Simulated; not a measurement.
# GaPHS (doublet): one geometry, many settings at distance P1–Ga2 = 2.268 Å

Aim: run GaPHS (doublet) at one geometry under a spread of methods and options, and see what each costs and gives.

The runs use an electronic-structure code, Gaussian basis; the settings change from run to run.

49 further runs of the same task are left out: 7 for a known fault of the program, 4 for a mislabelled method, 30 that didn't finish, 8 set aside as unsound or not needed.

## Step 1: The system

The geometry derives from a PBE0/def2-TZVP stationary point (not a proven minimum). One bond is set to the value named and the two fragments are kept rigid. No spin-orbit coupling is included. The filled d shell of Ga may be among the frozen orbitals whatever the setting's name suggests; the logs give the count.

4 atoms, charge 0, spin multiplicity 2.

Atoms are counted from 1 here; the program's logs count them from 0.

Bond lengths: P1–Ga2 2.268 Å, P1–H4 1.428 Å, Ga2–S3 2.019 Å. Angles: Ga2–P1–H4 89.2°, P1–Ga2–S3 178.3°.

Coordinates:

```xyz
4
charge 0, multiplicity 2
P     0.00000   -0.39948    1.63024
Ga    0.00001   -0.31982   -0.63634
S     0.00000   -0.30846   -2.65539
H     0.00000    1.02776    1.66149
```

## Step 2: MP2 on ROHF/cc-pVDZ

Input file in.yaml:

```yaml
crystal:
  periodic: [false, false, false]
  atoms:
    - {symbol: P, position_ang: [-0.000003, -0.399478, 1.630239]}
    - {symbol: Ga, position_ang: [0.000009, -0.319823, -0.636341]}
    - {symbol: S, position_ang: [-0.000004, -0.308458, -2.655390]}
    - {symbol: H, position_ang: [-0.000002, 1.027759, 1.661492]}
basis:
  gaussian: {orbitals: cc-pVDZ}
magnetization: {spin_polarized: false, initial_magnetization: 1}
correlation: {method: mp2, electrons: outside_noble_gas}
```

The run is started by

```
dft run in.yaml --threads 1 --pin off --events-out ev --progress --plain --max-ram 2393MiB
```

Log:

```text
Functional definition: HF
  name "HF"
  cite "Fock, Z. Phys. 61, 126 (1930) doi:10.1007/BF01340294"
  parent pbe
  exchange = exact_x
  correlation = 0
754 factors; integrals over basis functions are off by at most 9.6e-4 eV
mean field evaluation 1: about -72436.7545 eV, gradient 2.2e1 eV
mean field evaluation 2: about -72436.7707 eV, gradient 2.2e1 eV
mean field evaluation 4: about -72438.5886 eV, gradient 9.7e0 eV
mean field evaluation 8: about -72439.1262 eV, gradient 2.3e-1 eV
mean field evaluation 16: about -72433.7817 eV, gradient 2.6e1 eV
mean field evaluation 32: about -72437.9276 eV, gradient 1.3e-1 eV
mean field evaluation 64: about -72437.9253 eV, gradient 2.0e-1 eV
mean field -72439.12701534 eV, -2662.0888168099 hartree, gradient 3.3e-6 eV, S^2 0.750000; 6 other end points of the search recorded, 0 dependent functions left out
mean field evaluation 96: about -72437.8789 eV, gradient 3.3e0 eV
24 core orbitals not correlated: weight in the atoms' cores, before any rotation towards them, 0.989 or more for the frozen orbitals, at most 0.007 for the correlated occupied ones
reference -72439.12701534 eV, -2662.0888168099 hartree; 8, 7 occupied and 36, 37 virtual orbitals, 754 factors
second order -7.58784848 eV of doubles, -0.06703901 eV of singles
Total energy: -72446.78190283 eV, -2662.3701287366 hartree
```

Run time: 11 s. Hardware: 1 thread of Arm Neoverse V1, shared host.

## Step 3: BCCD/cc-pVDZ

in.yaml: that of step 2 with these lines changed.

```diff
@@ -8,4 +8,5 @@
 basis:
-  gaussian: {orbitals: cc-pVDZ}
-magnetization: {spin_polarized: false, initial_magnetization: 1}
-correlation: {method: mp2, electrons: outside_noble_gas}
+  gaussian: {orbitals: cc-pVDZ, fitting: {mean_field: def2-universal-jkfit}}
+magnetization: {spin_polarized: true, initial_magnetization: 1}
+hamiltonian: {xc: {name: PBE}}
+correlation: {method: bccd, electrons: outside_noble_gas}
```

Launched as before.

Log, cut to the lines that bear on the results:

```text
Functional definition: PBE
  name "PBE"
  cite "Perdew, Burke & Ernzerhof, Phys. Rev. Lett. 77, 3865 (1996) doi:10.1103/PhysRevLett.77.3865"
  parent pbe
[...]
540 factors; integrals over basis functions are off by at most 3.9e-1 eV
[...]
mean field -72500.99369763 eV, -2664.3623754493 hartree, gradient 3.2e-6 eV, S^2 0.756439; 4 other end points of the search recorded, 0 dependent functions left out
24 core orbitals not correlated: weight in the atoms' cores, before any rotation towards them, 0.987 or more for the frozen orbitals, at most 0.008 for the correlated occupied ones
reference -72437.82630408 eV, -2662.0410165528 hartree; 8, 7 occupied and 36, 37 virtual orbitals, 540 factors
second order -8.43420471 eV of doubles, -0.61580989 eV of singles
cycle   1  -8.82937400 eV  change    1.9e-1 eV  update   1.8e-1
[...]
cycle  14  -9.37731159 eV  change   -1.1e-5 eV  update   1.2e-5
Total energy: -72447.20361567 eV, -2662.3856263975 hartree
```

It took 12 s on 1 thread of Arm Neoverse V1, shared host.

From the report: ⟨S²⟩ of the determinant 0.756 (pure doublet: 0.75); correlation -9.3773 eV; largest double amplitude 0.05.

## Step 4: MP2 on UHF/6-31G

in.yaml: that of step 3 with these lines changed.

```diff
@@ -8,5 +8,4 @@
 basis:
-  gaussian: {orbitals: cc-pVDZ, fitting: {mean_field: def2-universal-jkfit}}
+  gaussian: {orbitals: 6-31G}
 magnetization: {spin_polarized: true, initial_magnetization: 1}
-hamiltonian: {xc: {name: PBE}}
-correlation: {method: bccd, electrons: outside_noble_gas}
+correlation: {method: mp2, electrons: outside_noble_gas}
```

Launched as before.

Log, cut to the lines that bear on the results:

```text
Functional definition: HF
  name "HF"
  cite "Fock, Z. Phys. 61, 126 (1930) doi:10.1007/BF01340294"
  parent pbe
[...]
567 factors; integrals over basis functions are off by at most 2.5e-4 eV
[...]
mean field -72428.45023753 eV, -2661.6964524625 hartree, gradient 2.7e-6 eV, S^2 0.763106; 6 other end points of the search recorded, 0 dependent functions left out
24 core orbitals not correlated: weight in the atoms' cores, before any rotation towards them, 0.976 or more for the frozen orbitals, at most 0.015 for the correlated occupied ones
reference -72428.45023753 eV, -2661.6964524625 hartree; 8, 7 occupied and 25, 26 virtual orbitals, 567 factors
second order -3.57834741 eV of doubles, -0.00000000 eV of singles
Total energy: -72432.02858495 eV, -2661.8279543044 hartree
```

Run time: 3.3 s. Hardware: 1 thread of Arm Neoverse V1, shared host.

From the report: ⟨S²⟩ of the determinant 0.763 (pure doublet: 0.75).

## Step 5: BCCD(T) on ROHF/cc-pVDZ

in.yaml: that of step 4 with these lines changed.

```diff
@@ -8,4 +8,4 @@
 basis:
-  gaussian: {orbitals: 6-31G}
-magnetization: {spin_polarized: true, initial_magnetization: 1}
-correlation: {method: mp2, electrons: outside_noble_gas}
+  gaussian: {orbitals: cc-pVDZ}
+magnetization: {spin_polarized: false, initial_magnetization: 1}
+correlation: {method: bccd_t, electrons: outside_noble_gas, diis_vectors: 1}
```

Launched as before.

Log, cut to the lines that bear on the results:

```text
Functional definition: HF
  name "HF"
  cite "Fock, Z. Phys. 61, 126 (1930) doi:10.1007/BF01340294"
  parent pbe
[...]
754 factors; integrals over basis functions are off by at most 9.6e-4 eV
[...]
mean field -72439.12701534 eV, -2662.0888168099 hartree, gradient 3.3e-6 eV, S^2 0.750000; 8 other end points of the search recorded, 0 dependent functions left out
[...]
determinant -72439.12701534 eV, -2662.0888168099 hartree, with singles and doubles -72447.71842521 eV, -2662.4045452992 hartree
determinant -72437.92993951 eV, -2662.0448250846 hartree, with singles and doubles -72447.52593857 eV, -2662.3974715458 hartree
determinant -72437.65002837 eV, -2662.0345385398 hartree, with singles and doubles -72446.14278622 eV, -2662.3466416342 hartree
determinant -72436.99968777 eV, -2662.0106389636 hartree, with singles and doubles -72445.77456097 eV, -2662.3331096059 hartree
determinant -72439.12701534 eV, -2662.0888168099 hartree, with singles and doubles -72447.72283361 eV, -2662.4047073047 hartree
determinant -72437.92993951 eV, -2662.0448250846 hartree, with singles and doubles -72447.59250436 eV, -2662.3999177931 hartree
24 core orbitals not correlated: weight in the atoms' cores, before any rotation towards them, 0.989 or more for the frozen orbitals, at most 0.007 for the correlated occupied ones
reference -72439.12701534 eV, -2662.0888168099 hartree; 8, 7 occupied and 36, 37 virtual orbitals, 754 factors
second order -7.58784848 eV of doubles, -0.06703901 eV of singles
cycle   1  -8.56000184 eV  change    3.6e-2 eV  update   2.6e-2
[...]
cycle  21  -8.56671450 eV  change    2.5e-7 eV  update   1.5e-5
perturbative correction -0.39406184 eV, -0.0144815057 hartree
Total energy: -72448.08779169 eV, -2662.4181192668 hartree
```

Wall time 28 s (1 thread of Arm Neoverse V1, shared host).

From the report: correlation -8.9608 eV; largest double amplitude 0.05.

## Step 6: MP2 on UHF/cc-pVDZ

in.yaml: that of step 5 with these lines changed.

```diff
@@ -9,3 +9,6 @@
   gaussian: {orbitals: cc-pVDZ}
-magnetization: {spin_polarized: false, initial_magnetization: 1}
-correlation: {method: bccd_t, electrons: outside_noble_gas, diis_vectors: 1}
+magnetization: {spin_polarized: true, initial_magnetization: 1}
+hamiltonian: {pseudopotentials: {relativity: scalar}}
+correlation: {method: mp2, electrons: outside_noble_gas}
+accuracy: high
+output: {forces: true}
```

The command is unchanged.

Log, cut to the lines that bear on the results:

```text
Functional definition: HF
  name "HF"
  cite "Fock, Z. Phys. 61, 126 (1930) doi:10.1007/BF01340294"
  parent pbe
[...]
1418 factors; integrals over basis functions are off by at most 4.4e-9 eV
[...]
mean field -72894.39500098 eV, -2678.8196066906 hartree, gradient 4.7e-8 eV, S^2 0.765572; 5 other end points of the search recorded, 0 dependent functions left out
24 core orbitals not correlated: weight in the atoms' cores, before any rotation towards them, 0.989 or more for the frozen orbitals, at most 0.008 for the correlated occupied ones
reference -72894.39500098 eV, -2678.8196066906 hartree; 8, 7 occupied and 36, 37 virtual orbitals, 1418 factors
second order -7.54499111 eV of doubles, -0.00000000 eV of singles
[...]
Total energy: -72901.93999210 eV, -2679.0968799999 hartree
Relativity: scalar
Atom 0 at    -0.000003    -0.399478     1.630239 Å, force     0.000004    -0.105654     0.556801 eV/Å
Atom 1 at     0.000009    -0.319823    -0.636341 Å, force    -0.000009    -0.001373    -0.062749 eV/Å
Atom 2 at    -0.000004    -0.308458    -2.655390 Å, force     0.000005     0.006230    -0.516152 eV/Å
Atom 3 at    -0.000002     1.027759     1.661492 Å, force     0.000000     0.100797     0.022099 eV/Å
Dipole moment:     0.000006     0.105117     0.762534 e Å
```

It took 16 s on 1 thread of Arm Neoverse V1, shared host.

From the report: ⟨S²⟩ of the determinant 0.766 (pure doublet: 0.75).

## Step 7: HF/cc-pVDZ

Input file in.yaml:

```yaml
crystal:
  periodic: [false, false, false]
  atoms:
    - {symbol: P, position_ang: [-0.000003, -0.399478, 1.630239]}
    - {symbol: Ga, position_ang: [0.000009, -0.319823, -0.636341]}
    - {symbol: S, position_ang: [-0.000004, -0.308458, -2.655390]}
    - {symbol: H, position_ang: [-0.000002, 1.027759, 1.661492]}
basis:
  gaussian: {orbitals: cc-pVDZ}
magnetization: {spin_polarized: false, initial_magnetization: 1}
hamiltonian: {xc: hf}
output: {orbitals: {seedname: orbitals}}
```

Same command.

Log:

```text
Functional definition: HF
  name "HF"
  cite "Fock, Z. Phys. 61, 126 (1930) doi:10.1007/BF01340294"
  parent pbe
  exchange = exact_x
  correlation = 0
754 factors; integrals over basis functions are off by at most 9.6e-4 eV
mean field evaluation 1: about -72436.7545 eV, gradient 2.2e1 eV
mean field evaluation 2: about -72436.7707 eV, gradient 2.2e1 eV
mean field evaluation 4: about -72438.5886 eV, gradient 9.7e0 eV
mean field evaluation 8: about -72439.1262 eV, gradient 2.3e-1 eV
mean field evaluation 16: about -72433.7817 eV, gradient 2.6e1 eV
mean field evaluation 32: about -72436.8913 eV, gradient 5.9e0 eV
mean field evaluation 64: about -72432.3630 eV, gradient 3.4e1 eV
mean field -72439.12701534 eV, -2662.0888168099 hartree, gradient 4.4e-5 eV, S^2 0.750000; 0 other end points of the search recorded, 0 dependent functions left out
reference -72439.12701534 eV, -2662.0888168099 hartree; 32, 31 occupied and 36, 37 virtual orbitals, 754 factors
Total energy: -72439.12701534 eV, -2662.0888168099 hartree
```

Wall time 2.2 s (1 thread of Arm Neoverse V1, shared host).

## Step 8: MP2 on UHF/cc-pVDZ

in.yaml: that of step 7 with these lines changed.

```diff
@@ -8,5 +8,4 @@
 basis:
-  gaussian: {orbitals: cc-pVDZ}
-magnetization: {spin_polarized: false, initial_magnetization: 1}
-hamiltonian: {xc: hf}
-output: {orbitals: {seedname: orbitals}}
+  gaussian: {orbitals: cc-pVDZ, fitting: {mean_field: def2-universal-jkfit}}
+magnetization: {spin_polarized: true, initial_magnetization: 1}
+correlation: {method: mp2, electrons: valence}
```

Same command.

Log, cut to the lines that bear on the results:

```text
Functional definition: HF
  name "HF"
  cite "Fock, Z. Phys. 61, 126 (1930) doi:10.1007/BF01340294"
  parent pbe
[...]
540 factors; integrals over basis functions are off by at most 3.9e-1 eV
[...]
mean field -72439.23865006 eV, -2662.0929193104 hartree, gradient 2.4e-6 eV, S^2 0.765551; 5 other end points of the search recorded, 0 dependent functions left out
19 core orbitals not correlated: weight in the atoms' cores, before any rotation towards them, 1.000 or more for the frozen orbitals, at most 0.000 for the correlated occupied ones
reference -72439.23865006 eV, -2662.0929193104 hartree; 13, 12 occupied and 36, 37 virtual orbitals, 540 factors
second order -8.09464616 eV of doubles, -0.00000000 eV of singles
Total energy: -72447.33329622 eV, -2662.3903920699 hartree
```

Wall time 5.5 s (1 thread of Arm Neoverse V1, shared host).

From the report: ⟨S²⟩ of the determinant 0.766 (pure doublet: 0.75).

## Step 9: BCCD(T) on ROHF/cc-pVDZ

Input file in.yaml:

```yaml
crystal:
  periodic: [false, false, false]
  atoms:
    - {symbol: P, position_ang: [-0.000003, -0.399478, 1.630239]}
    - {symbol: Ga, position_ang: [0.000009, -0.319823, -0.636341]}
    - {symbol: S, position_ang: [-0.000004, -0.308458, -2.655390]}
    - {symbol: H, position_ang: [-0.000002, 1.027759, 1.661492]}
basis:
  gaussian: {orbitals: cc-pVDZ}
magnetization: {spin_polarized: false, initial_magnetization: 1}
correlation: {method: bccd_t, electrons: outside_noble_gas}
scf: {lower_state_search: light}
output: {forces: true}
```

Same command.

Log, cut to the lines that bear on the results:

```text
Functional definition: HF
  name "HF"
  cite "Fock, Z. Phys. 61, 126 (1930) doi:10.1007/BF01340294"
  parent pbe
[...]
754 factors; integrals over basis functions are off by at most 9.6e-4 eV
[...]
mean field -72439.12701534 eV, -2662.0888168099 hartree, gradient 3.3e-6 eV, S^2 0.750000; 8 other end points of the search recorded, 0 dependent functions left out
[...]
determinant -72439.12701534 eV, -2662.0888168099 hartree, with singles and doubles -72447.71842521 eV, -2662.4045452992 hartree
determinant -72437.92993951 eV, -2662.0448250846 hartree, with singles and doubles -72447.52593857 eV, -2662.3974715458 hartree
determinant -72437.65002837 eV, -2662.0345385398 hartree, with singles and doubles -72446.14278622 eV, -2662.3466416342 hartree
determinant -72436.99968777 eV, -2662.0106389636 hartree, with singles and doubles -72445.77456097 eV, -2662.3331096059 hartree
[...]
24 core orbitals not correlated: weight in the atoms' cores, before any rotation towards them, 0.989 or more for the frozen orbitals, at most 0.007 for the correlated occupied ones
reference -72439.12701534 eV, -2662.0888168099 hartree; 8, 7 occupied and 36, 37 virtual orbitals, 754 factors
second order -7.58784848 eV of doubles, -0.06703901 eV of singles
cycle   1  -8.56000184 eV  change    3.6e-2 eV  update   2.6e-2
[...]
cycle  16  -8.56670631 eV  change   -3.4e-7 eV  update   4.5e-7
perturbative correction -0.39407118 eV, -0.0144818489 hartree
[...]
Total energy: -72448.08779283 eV, -2662.4181193090 hartree
Atom 0 at    -0.000003    -0.399478     1.630239 Å, force     0.000002    -0.269336     0.721087 eV/Å
Atom 1 at     0.000009    -0.319823    -0.636341 Å, force    -0.000004    -0.001698     0.258795 eV/Å
Atom 2 at    -0.000004    -0.308458    -2.655390 Å, force     0.000001     0.007994    -1.014594 eV/Å
Atom 3 at    -0.000002     1.027759     1.661492 Å, force     0.000000     0.263039     0.034712 eV/Å
Dipole moment:     0.000005     0.096834     0.715849 e Å
```

Wall time 35 s (1 thread of Arm Neoverse V1, shared host); peak memory 0.32 GiB.

From the report: correlation -8.9608 eV; largest double amplitude 0.05.

## Step 10: CCSD(T) on ROHF/cc-pVDZ

in.yaml: that of step 9 with these lines changed.

```diff
@@ -10,4 +10,4 @@
 magnetization: {spin_polarized: false, initial_magnetization: 1}
-correlation: {method: bccd_t, electrons: outside_noble_gas}
-scf: {lower_state_search: light}
+correlation: {method: ccsd_t, electrons: outside_noble_gas}
+scf: {lower_state_search: off}
 output: {forces: true}
```

The command is unchanged.

Log, cut to the lines that bear on the results:

```text
Functional definition: HF
  name "HF"
  cite "Fock, Z. Phys. 61, 126 (1930) doi:10.1007/BF01340294"
  parent pbe
[...]
754 factors; integrals over basis functions are off by at most 9.6e-4 eV
[...]
mean field -72439.12701534 eV, -2662.0888168099 hartree, gradient 3.3e-6 eV, S^2 0.750000; 0 other end points of the search recorded, 0 dependent functions left out
24 core orbitals not correlated: weight in the atoms' cores, before any rotation towards them, 0.989 or more for the frozen orbitals, at most 0.007 for the correlated occupied ones
reference -72439.12701534 eV, -2662.0888168099 hartree; 8, 7 occupied and 36, 37 virtual orbitals, 754 factors
second order -7.58784848 eV of doubles, -0.06703901 eV of singles
cycle   1  -8.23099355 eV  change   -5.7e-1 eV  update   1.1e-1
[...]
cycle  16  -8.59582219 eV  change   -2.0e-8 eV  update   5.6e-7
perturbative correction -0.36459291 eV, -0.0133985423 hartree
[...]
Total energy: -72448.08743043 eV, -2662.4181059911 hartree
Atom 0 at    -0.000003    -0.399478     1.630239 Å, force     0.000002    -0.268245     0.720011 eV/Å
Atom 1 at     0.000009    -0.319823    -0.636341 Å, force    -0.000004    -0.001556     0.260794 eV/Å
Atom 2 at    -0.000004    -0.308458    -2.655390 Å, force     0.000001     0.007943    -1.015357 eV/Å
Atom 3 at    -0.000002     1.027759     1.661492 Å, force     0.000000     0.261858     0.034553 eV/Å
Dipole moment:     0.000005     0.096915     0.714002 e Å
Checks for a lower state left out: starts, cluster_reference, orbital_swaps, neighbouring_geometries, increment
```

It took 12 s on 1 thread of Arm Neoverse V1, shared host.

From the report: correlation -8.9604 eV; T1 0.031; largest double amplitude 0.05.

## Step 11: The runs in one table

Where basis and cores are those of an earlier UCCSDT(Q)/cc-pVDZ run (-72448.1720 eV), and the state is the same kind, the miss against it is given.

```csv
level,correlated,functions,energy (eV),from UCCSDT(Q) (meV),time
MP2 on ROHF/cc-pVDZ,outside noble gas,68,-72446.7819,1390.1,11 s
BCCD/cc-pVDZ (on PBE orbitals),outside noble gas,68,-72447.2036,968.4,12 s
MP2 on UHF/6-31G,outside noble gas,57,-72432.0286,,3.3 s
BCCD(T) on ROHF/cc-pVDZ,outside noble gas,68,-72448.0878,84.2,28 s
MP2 on UHF/cc-pVDZ (relativity set),outside noble gas,68,-72901.9400,,16 s
HF/cc-pVDZ,,68,-72439.1270,9045.0,2.2 s
MP2 on UHF/cc-pVDZ,valence,68,-72447.3333,,5.5 s
BCCD(T) on ROHF/cc-pVDZ,outside noble gas,68,-72448.0878,84.2,35 s
CCSD(T) on ROHF/cc-pVDZ,outside noble gas,68,-72448.0874,84.6,12 s
```

## Step 12: What came out

```
quantity                          value
    runs                              9
quickest              HF/cc-pVDZ, 2.2 s
 slowest  BCCD(T) on ROHF/cc-pVDZ, 35 s
```

What this shows: Total energies in different bases, with other cores or another treatment of relativity can't be set against each other. BCCD(T) on ROHF/cc-pVDZ took 15 times as long as HF/cc-pVDZ; the jobs differ in more than the method. Among the correlated runs with a miss given, it spans +84 to +1390 meV. Hartree-Fock, CASSCF and CASCI lack dynamic correlation by design. Cores frozen from Kohn-Sham orbitals shift the total energy.
